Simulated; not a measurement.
# SnSb: response to strain, part 2 of 2

Aim: deform SnSb (equal xx and yy strain of -2 %) and compute stress, forces and field gradients with LAPW, PAW and all-electron datasets made for the crystal.

DFT LDA; a database cell (COD). «Crystal datasets» are all-electron PAW datasets made for this crystal.

### 5 All-electron PAW on datasets made for the crystal

The input, input.yaml:

```yaml
crystal:
  lattice:
    - [2.1103456504, 1.2184086294, 3.5737475825]
    - [-2.1103456504, 1.2184086294, 3.5737475825]
    - [0.0, -2.4368172586, 3.5737475825]
  atoms:
    - { symbol: Sn, position: [0.0, 0.0, 0.0] }
    - { symbol: Sb, position: [0.5, 0.5, 0.5] }
kpoints:
  mp_grid: { grid: [12, 12, 12] }
scf:
  occupations: { method: fermi_dirac, width: 0.05 }
hamiltonian:
  xc: lda
  pseudopotentials: { kind: all_electron, datasets: crystal }
output:
  forces: true
  stress: true
  eigenvalues: true
  efg: { contact_densities: true }
```

Launch:

```sh
dft run input.yaml --threads 1 --pin off --max-ram 3072MiB --backend cpu --events-out ev --progress --plain --runs-dir out
```

Standard output:

```text
hamiltonian.pseudopotentials.datasets: crystal makes datasets for this crystal and solves the spheres of its atoms anew in each pass: cutoff 240.0 eV, the density's 960.0 eV; for an error of 0.50 meV an atom under PBE, 1.0 meV for the cell; an energy difference from a run of another recipe may be off by several times the error for the cell, under r2SCAN by more, where some 0.1 meV an atom stays at smaller errors; Sn in spheres of 1.376 Å, 14 of its electrons in bands; Sb in spheres of 1.376 Å, 15 of its electrons in bands
Sn, Sb: output.efg is read without spin–orbit coupling, which moves field gradients at and beside such atoms by some per cent and up to a factor of two; PAW files take it under magnetization.noncollinear and magnetization.spin_orbit
Engine: dft
Pseudopotentials: kind: all_electron
Pseudopotential: Sn, paw, valence charge 14, recommended cutoff 240 eV (normal), Koelling and Harmon's equation, gaussian nucleus
Pseudopotential: Sb, paw, valence charge 15, recommended cutoff 240 eV (normal), Koelling and Harmon's equation, gaussian nucleus
Functional definition: SPW92
  exchange = slater_x
  correlation = pw_c
Crystal: 2 atoms, lattice volume = 55.134 Å³
Basis set: ecut = 240 eV, 477 PW (Γ)
Bands: 19, of which v1, the nominal top of the filled ones, is band 15 counted from 1 (14 counted from 0)
Symmetry: 12 space group operations
Space group: R-3m (ITA 166), of the structure as read, at distance tolerance 3.8e-5 Å
k-points: 189 of 1728
Non-local potential: Sn, projectors of the file, l = 0: 1, l = 1: 1, l = 2: 2
Non-local potential: Sb, projectors of the file, l = 0: 1, l = 1: 1, l = 2: 2
PAW form: soft (Blöchl's): semilocal exchange-correlation on the pseudo side does not see the compensation charge
PAW one-centre angular grid: Sn, 590 points (default); XC on its mesh's 1863 points in the sphere
PAW one-centre angular grid: Sb, 590 points (default); XC on its mesh's 1863 points in the sphere
Initial density: superposition of atomic densities (neutral atoms: chi_scale 0, normalization atom)
Initial wavefunctions: pseudopotential atomic-orbital guess
Functional: x = slater, c = lda
iter 1 solved again at ethr=4.83e-4 eV; its pass at ethr=1.00e-1 eV (dr2=1.40e-1 eV) is discarded
SCF iter   1: F=—  HF=-344164.730384 eV  |F-HF|=—  |Δ(HF+E_count)|=         —  Δρ=1.49e-2  dr2=1.37e-1  ethr=4.83e-4  ⟨swp⟩=4.4  Hψ=19530  notcnv=0
preconditioner: auto → Kerker (q_TF=auto, 2.451 Å⁻¹)  [metal: Δε(μ)=0.005 eV  Ē_g=17.457 eV  σ=0.050 eV  W_gap=0.03  n_scr=14 (ndim 8)  ℏωp=21.8 eV  f_vac=0.000  D(μ)=0.91/eV (n_scr^D=0)]
SCF iter   2: F=—  HF=-344164.685915 eV  |F-HF|=—  |Δ(HF+E_count)|=   4.45e-2  Δρ=9.66e-3  dr2=5.41e-2  ethr=4.72e-4  ⟨swp⟩=2.1  Hψ=7194  notcnv=0  defer=7
iter 3 solved again at ethr=1.46e-5 eV; its pass at ethr=1.87e-4 eV (dr2=4.23e-3 eV) is discarded
SCF iter   3: F=—  HF=-344164.664757 eV  |F-HF|=—  |Δ(HF+E_count)|=   2.12e-2  Δρ=2.54e-3  dr2=4.21e-3  ethr=1.46e-5  ⟨swp⟩=2.0  Hψ=14795  notcnv=0  defer=1
SCF iter   4: F=—  HF=-344164.663843 eV  |F-HF|=—  |Δ(HF+E_count)|=   9.14e-4  Δρ=1.16e-3  dr2=8.19e-4  ethr=1.45e-5  ⟨swp⟩=2.0  Hψ=6386  notcnv=0  defer=1
SCF iter   5: F=—  HF=-344164.663859 eV  |F-HF|=—  |Δ(HF+E_count)|=   1.58e-5  Δρ=3.32e-4  dr2=9.96e-5  ethr=2.83e-6  ⟨swp⟩=2.0  Hψ=7719  notcnv=0  defer=2
SCF iter   6: F=—  HF=-344164.663833 eV  |F-HF|=—  |Δ(HF+E_count)|=   2.61e-5  Δρ=7.92e-5  dr2=5.16e-6  ethr=3.43e-7  ⟨swp⟩=3.0  Hψ=8002  notcnv=0  defer=1
SCF iter   7: F=—  HF=-344164.663833 eV  |F-HF|=—  |Δ(HF+E_count)|=   6.34e-7  Δρ=3.88e-5  dr2=1.41e-6  ethr=1.78e-8  ⟨swp⟩=3.0  Hψ=7560  notcnv=0  defer=1
SCF iter   8: F=—  HF=-344164.663833 eV  |F-HF|=—  |Δ(HF+E_count)|=   2.31e-8  Δρ=1.00e-5  dr2=1.07e-7  ethr=4.86e-9  ⟨swp⟩=2.8  Hψ=6624  notcnv=0  defer=1
SCF iter   9: F=-344164.663832 eV  HF=-344164.663832 eV  |F-HF|=2.74e-9  |Δ(HF+E_count)|=   4.14e-8  Δρ=2.20e-6  dr2=4.03e-9  ethr=3.69e-10  ⟨swp⟩=3.0  Hψ=8220  notcnv=0  defer=1
SCF 1 converged in 9 iterations: F = -344164.663834 eV  dr2 = 4.03e-9
  Residual-converged pass: ⟨swp⟩=3.0  Hψ=6447  notcnv=0  max |occ|·‖R‖ = 5.2e-6 eV (tolerance 5.3e-6 eV)  dr2=3.86e-9  dr2_onsite=1.94e-9  max |Δocc| = 6.8e-10
SCF converged after 9 iterations
Free energy (F): -344164.663834 eV
Harris-Foulkes:  -344164.663834 eV  (|F-HF|=2.74e-9)
Internal energy: -344164.655873 eV  (E = F + TS)
E sigma→0 (E₀):  -344164.659854 eV
Entropy (-TS):   -0.007962 eV (-3.981 meV/atom)
Past the cutoff: the bands carry plane waves up to 1.75 times it, of which those up to 1.5 times it add -0.000388 eV an atom, each by itself; the spheres take 0.000916 eV an atom off the energy for waves past 1.75 times it
By the cutoff:   a pressure is off by up to 0.010 GPa (1.2 times the spheres' own share and the shells' term, over an atom's volume, and 0.004 GPa: a bound that held against runs at twice the plane waves)
Past the cutoffs: a stress includes 0.0026 GPa for waves and charges beyond them, in addition to the slope of what the spheres take
In the spheres:  the bands' charges fall short by 1.1e-6 e at most (sound up to 1e-3)
Fermi energy:    13.313787 eV
--- Per-component energies (eV) ---
  The terms above E_closure are by the made datasets' own strengths, without shells solved beside the bands.
--- Forces (eV/Å), atoms counted from 1 ---
  atom   1  Sn    -0.00000000     0.00000000     0.00000000
  atom   2  Sb     0.00000000     0.00000000     0.00000000
  max |Σ_I F_I| component: 4.21e-30 eV/Å
--- Stress (GPa, compression-positive) ---
        0.312679      -0.000000       0.000000
       -0.000000       0.312679      -0.000000
        0.000000      -0.000000      -0.855673
  P = ⅓ Tr σ = -0.0768 GPa (-0.768 kbar)
--- PAW observables at the nuclei: V_zz in 10²¹ V/m², potentials from the cell's mean, atoms counted from 1 ---
  atom   1  Sn V_zz =    -0.055693   η = 0.0000   by run symmetry: allowed
            electrostatic potential = -8170.081788 V   contact ρ = 1231369.414815 e/Å³
  atom   2  Sb V_zz =    +1.342303   η = 0.0000   by run symmetry: allowed
            electrostatic potential = -8406.790033 V   contact ρ = 1344614.401224 e/Å³
--- Band table (eV; the first three rows and the last of 189) ---
  k-point 0: bands = ["-15.4016", "-15.4016", "-15.3865", "-15.3826", "-15.3826", "-8.0441", "-8.0441", "-8.0302", "-8.0293", "-8.0293", "1.2173", "10.9840", "12.1606", "12.6245", "12.6245", "17.9147", "17.9147"]
  k-point 1: bands = ["-15.4014", "-15.4014", "-15.3862", "-15.3825", "-15.3823", "-8.0452", "-8.0449", "-8.0296", "-8.0292", "-8.0288", "1.3001", "10.3040", "12.2216", "12.6282", "13.0643", "17.5056", "17.5376"]
  k-point 2: bands = ["-15.4009", "-15.4008", "-15.3854", "-15.3822", "-15.3813", "-8.0485", "-8.0474", "-8.0294", "-8.0277", "-8.0271", "1.5472", "9.1112", "12.2846", "12.6506", "13.6658", "16.6763", "16.6787"]
  k-point 188: bands = ["-15.3980", "-15.3980", "-15.3842", "-15.3792", "-15.3792", "-8.0607", "-8.0607", "-8.0286", "-8.0210", "-8.0210", "3.4337", "4.8497", "13.2991", "13.2991", "14.3852", "14.3852", "14.8448"]
```

Wall time 24 s (1 thread of Arm Neoverse V2, shared host); peak memory 0.68 GiB.

Result: pressure -0.08 GPa; no gap; Vzz Sn1 -0.06 (η = 0.00), Sb2 1.34 (η = 0.00) (10²¹ V/m²).

### 6 Side by side

Stress (GPa, compression positive):

| method | xx | yy | zz | yz | xz | xy |
| --- | --- | --- | --- | --- | --- | --- |
| LAPW | 0.31 | 0.31 | -0.86 | 0.00 | 0.00 | 0.00 |
| PAW | 0.29 | 0.29 | -0.88 | 0.00 | 0.00 | 0.00 |
| crystal datasets | 0.31 | 0.31 | -0.86 | 0.00 | 0.00 | 0.00 |

| method | pressure (GPa) | Vzz Sn1 (10²¹ V/m²) | Vzz Sb2 (10²¹ V/m²) | SCF cycles, all passes |
| --- | --- | --- | --- | --- |
| LAPW | -0.08 | – | – | 9 |
| PAW | -0.10 | -0.04 | 1.35 | 7 |
| crystal datasets | -0.08 | -0.06 | 1.34 | 9 |

### 7 Summary of results

This closing draws on all 2 parts.

```
                                 quantity                                              value
                                 pressure  LAPW -0.08, PAW -0.10, crystal datasets -0.08 GPa
largest shear or deviatoric stress (LAPW)                                           0.78 GPa
```

In words: The largest part of the stress beyond the pressure is 0.78 GPa in size, in the zz component; the atoms are carried along and not relaxed. No run of the undeformed cell stands beside it, so the pressure holds what the given cell had before the change. PAW: stress within 0.02 GPa of LAPW. Crystal datasets: stress within 0.01 GPa of LAPW. Spin-orbit coupling is left out, though the cell holds Sb; in elements this heavy it can shift bands and gaps by tenths of an eV.
